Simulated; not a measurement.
# K2TaNbO6 and its K-free host: average intercalation voltage

What average voltage does K2TaNbO6 give? Wanted for K2TaNbO6 and its K-free host: an average intercalation voltage.


Computed with an electronic-structure code, driven from Python. Level of theory: DFT PBEsol, plane waves, PAW.

## (1) Starting point

K2TaNbO6 P4/mmm: Symmetry: P4/mmm, No. 123, tetragonal system. Conventional cell: a = 4.052 Å, b = 4.052 Å, c = 8.100 Å, α = 90.00°, β = 90.00°, γ = 90.00°. Around K (site symmetry 4mm) lie 12 O at 2.86 to 2.87 Å. Ta (site symmetry 4/mmm) has 6 O at 2.01 to 2.03 Å as nearest neighbours. Nb (site symmetry 4/mmm) is surrounded by 6 O at 2.03 to 2.04 Å. Only part of the 6 independent sites is listed.

K Im-3m: Symmetry: Im-3m, No. 229, cubic system. Conventional cell: a = 5.225 Å, b = 5.225 Å, c = 5.225 Å, α = 90.00°, β = 90.00°, γ = 90.00°.

TaNbO6 P4/mmm: It takes space group P4/mmm (No. 123, tetragonal). Conventional cell: a = 4.052 Å, b = 4.052 Å, c = 8.100 Å, α = 90.00°, β = 90.00°, γ = 90.00°. Ta (site symmetry 4/mmm) has 6 O at 2.01 to 2.03 Å as nearest neighbours. Nb (site symmetry 4/mmm) has 6 O at 2.03 to 2.04 Å as nearest neighbours. O (site symmetry 4mm) has 1 Ta at 2.01 Å and 1 Nb at 2.04 Å as nearest neighbours. Only part of the 5 independent sites is listed.

No structure file is read: the coordinates are typed or built in the script.

## (2) The script

Input file voltage_k2tanbo6.py:

```python
"""Removing K from K2TaNbO6: voltage and change of volume, after relaxing cells and atoms."""

from collections import Counter
import warnings

import dft as az
import numpy as np


def compute(name, crystal):
    calc = (
        crystal.calculation()
        .functional("pbesol")
        .basis(630)
        .scf(tolerance=1e-09)
        .kpoints(spacing=0.39)
        .occupations("fermi_dirac", width=0.05)
        .band_table()
    )
    calc = calc.relax(force_tolerance=0.02, cell=True)
    return calc.run(threads=1)


def counts(outcome):
    return Counter(site.symbol for site in outcome.lattice.sites)


def gap_ev(outcome):
    # nan where the run reports no band edges: a metal, overlapping bands, or a gap that is small against the smearing
    edges = outcome.report.get("band_edges_ev")
    return edges[1] - edges[0] if edges else float("nan")

warnings.simplefilter("ignore", az.DeckWarning)

phases = {}
k2tanbo6 = (
    az.Lattice.from_parameters(4.051501, 4.051501, 8.099891, alpha=90, beta=90, gamma=90)
    .space_group(123, hermann_mauguin="P4/mmm")
    .atom("K", [0.5, 0.5, 0.251188])
    .atom("Ta", [0.0, 0.0, 0.0])
    .atom("Nb", [0.0, 0.0, 0.5])
    .atom("O", [0.0, 0.0, 0.247978])
    .atom("O", [0.0, 0.5, 0.0])
    .atom("O", [0.0, 0.5, 0.5])
)
phases["K2TaNbO6"] = k2tanbo6
k = (
    az.Lattice.bcc(5.225)
    .space_group(229)
    .atom("K", [0.0, 0.0, 0.0])
    .primitive()
)
phases["K"] = k
# empty the sites of the mobile ion
host = phases["K2TaNbO6"].resolved()
for site in phases["K2TaNbO6"].resolved().sites:
    if site.symbol == "K":
        host = host.vacancy("K", at=site.position)
phases["TaNbO6"] = host.resolved()

done = {name: compute(name, crystal) for name, crystal in phases.items()}

full, empty, metal = done["K2TaNbO6"], done["TaNbO6"], done["K"]
n = counts(full)["K"]
reaction = full.report["energy_sigma0_ev"] - empty.report["energy_sigma0_ev"] - n * metal.report["energy_sigma0_ev"] / len(metal.lattice.sites)
voltage = -reaction / n
v_full, v_empty = (abs(np.linalg.det(o.lattice.cell_ang)) for o in (full, empty))
print(f"average voltage {voltage:.3f} V for {n} K per cell")
print(f"cell volume {v_empty:.2f} -> {v_full:.2f} A^3 on insertion ({100 * (v_full / v_empty - 1):+.1f} %)")
```

## (3) The input behind the calls

The package turns the script's settings into the engine's input (first run):

```yaml
crystal:
  lattice:
    a: 4.051501
    b: 4.051501
    c: 8.099891
    alpha: 90.0
    beta: 90.0
    gamma: 90.0
  space_group: 123
  setting:
    hermann_mauguin: P4/mmm
  atoms:
    - { symbol: K, position: [0.5, 0.5, 0.251188] }
    - { symbol: Ta, position: [0.0, 0.0, 0.0] }
    - { symbol: Nb, position: [0.0, 0.0, 0.5] }
    - { symbol: O, position: [0.0, 0.0, 0.247978] }
    - { symbol: O, position: [0.0, 0.5, 0.0] }
    - { symbol: O, position: [0.0, 0.5, 0.5] }
basis:
  ecutwfc: 630.0
kpoints:
  mp_grid:
    kspacing: 0.39
hamiltonian:
  xc: pbesol
scf:
  convergence:
    dr2_threshold: 1.0e-09
  occupations:
    method: fermi_dirac
    width: 0.05
relax:
  f_tol: 0.02
  cell: {}
output:
  eigenvalues: true
```

## (4) The run

Command:

```
python voltage_k2tanbo6.py
```

What it wrote:

```text
average voltage 4.745 V for 2 K per cell
cell volume 120.82 -> 126.67 A^3 on insertion (+4.8 %)
```

Run time: 4.1 min. Hardware: 1 thread of Arm Neoverse N1, shared host; peak memory 0.66 GiB.

## (5) Inputs of later runs

The engine's inputs for the other runs:

Run 2, against run 1:

```diff
@@ -3,9 +3,3 @@
-    a: 4.051501
-    b: 4.051501
-    c: 8.099891
-    alpha: 90.0
-    beta: 90.0
-    gamma: 90.0
-  space_group: 123
-  setting:
-    hermann_mauguin: P4/mmm
+    bravais: bcc
+    a: 5.225
+  space_group: 229
@@ -13,6 +7,2 @@
-    - { symbol: K, position: [0.5, 0.5, 0.251188] }
-    - { symbol: Ta, position: [0.0, 0.0, 0.0] }
-    - { symbol: Nb, position: [0.0, 0.0, 0.5] }
-    - { symbol: O, position: [0.0, 0.0, 0.247978] }
-    - { symbol: O, position: [0.0, 0.5, 0.0] }
-    - { symbol: O, position: [0.0, 0.5, 0.5] }
+    - { symbol: K, position: [0.0, 0.0, 0.0] }
+  reduce_to_primitive: true
```

Run 3, against run 1:

```diff
@@ -3,9 +3,3 @@
-    a: 4.051501
-    b: 4.051501
-    c: 8.099891
-    alpha: 90.0
-    beta: 90.0
-    gamma: 90.0
-  space_group: 123
-  setting:
-    hermann_mauguin: P4/mmm
+    - [4.051501, 0.0, 0.0]
+    - [2.4808288656961504e-16, 4.051501, 0.0]
+    - [4.959752793296226e-16, 4.959752793296226e-16, 8.099891]
@@ -13 +6,0 @@
-    - { symbol: K, position: [0.5, 0.5, 0.251188] }
@@ -16,0 +10 @@
+    - { symbol: O, position: [0.0, 0.0, 0.752022] }
@@ -17,0 +12 @@
+    - { symbol: O, position: [0.5, 0.0, 0.0] }
@@ -18,0 +14 @@
+    - { symbol: O, position: [0.5, 0.0, 0.5] }
```

## (6) Run by run

From the records of these 3 runs:

```tsv
run	system	space group at the end	energy (eV/atom)	final volume (Å³/atom)	pressure (GPa)	SCF cycles in all	CPU time (s)
1	K2TaNbO6 (10 atoms)	P4/mmm	-2071.0354	12.67	0.01	49	130
2	K (1 atom)	Im-3m	-1516.0281	71.32	-0.03	9	3.4
3	TaNbO6 (8 atoms)	P4/mmm	-2208.6011	15.10	-0.01	58	110
```

Energies are extrapolated to zero smearing width, as in the script. Totals carry meaning only in balanced differences at one level of theory.

## (7) The relaxation of run 1, step by step

Relaxation path:

| step | energy from step 1 (eV/cell) | largest force component (eV/Å) | pressure (GPa) | volume (Å³) |
| --- | --- | --- | --- | --- |
| 1 | 0.0000 | 0.5116 | -8.46 | 132.96 |
| 2 | -0.1648 | 0.1993 | 2.45 | 125.16 |
| 3 | -0.1806 | 0.1787 | 0.08 | 126.63 |
| 4 | -0.1831 | 0.0820 | -0.06 | 126.71 |
| 5 | -0.1833 | 0.0108 | 0.01 | 126.67 |
| 6 | -0.1829 | 0.0107 | 0.01 | 126.67 |

Step 1 is the start. Step 6 repeats the geometry before it on a plane-wave basis chosen anew for that cell, so its energy need not be comparable with the rows above.

|  | before | after | change |
| --- | --- | --- | --- |
| a (Å) | 4.052 | 3.986 | -1.6 % |
| b (Å) | 4.052 | 3.986 | -1.6 % |
| c (Å) | 8.100 | 7.973 | -1.6 % |
| volume (Å³/atom) | 13.30 | 12.67 | -4.7 % |
| shortest distance (Å) | 2.009 | 1.992 | -0.8 % |
| space group (0.01 Å) | P4/mmm | P4/mmm | same |

The run keeps the 16 symmetry operations of the start, so it could not have lowered the symmetry.

## (8) The relaxation of run 2, step by step

Step by step:

| step | E - E(step 1) (eV/cell) | largest force component (eV/Å) | pressure (GPa) | volume (Å³) |
| --- | --- | --- | --- | --- |
| 1 | 0.0000 | 0.0000 | -0.03 | 71.32 |
| 2 | 0.0000 | 0.0000 | -0.03 | 71.32 |

Step 1 is the start. Step 2 repeats the geometry before it on a plane-wave basis chosen anew for that cell, so its energy need not be comparable with the rows above.

Lengths and angles in the start's conventional setting:

|  | before | after | change |
| --- | --- | --- | --- |
| a (Å) | 5.225 | 5.225 | 0.0 % |
| b (Å) | 5.225 | 5.225 | 0.0 % |
| c (Å) | 5.225 | 5.225 | 0.0 % |
| volume (Å³/atom) | 71.32 | 71.32 | 0.0 % |
| shortest distance (Å) | 4.525 | 4.525 | 0.0 % |
| space group (0.01 Å) | Im-3m | Im-3m | same |

Forces and stress were held to the start's 48 operations: a distortion of lower symmetry was not tested.

## (9) Outcome

| quantity | value |
| --- | --- |
| average voltage | 4.745 V |
| runs compared | 3 |

What this shows: The voltage is an average between the two end compositions, without entropy or volume terms. The average voltage against K metal is 4.745 V for 2 K a cell, and insertion changes the volume by +4.8 %. In run 1, the volume shrank by 4.7 % over 4 moves, and the space group stayed P4/mmm. Run 2: After 0 moves the largest shift is 0.000 Å, of atom 1 (K). The start was already close to the minimum. Notes:
- Spin is left out of this run.
- For the metals among these cells the mesh is coarse, so their volumes and pressures are rough.
- The program warned that this SCF threshold is loose for forces or stresses.
- Spin-orbit coupling, which matters for elements this heavy, is left out.
- The emptied host keeps the framework's symmetry and may not be a stable phase; the voltage is an average over full removal at zero temperature. Mesh, spin state and self-interaction can shift such a voltage by tenths of a volt. It is a formal energy of removing every such ion; where the cations can't give all the electrons, the anions are oxidised, and no electrode works so. Whether this is the phase that is stable at ambient conditions was not tested.
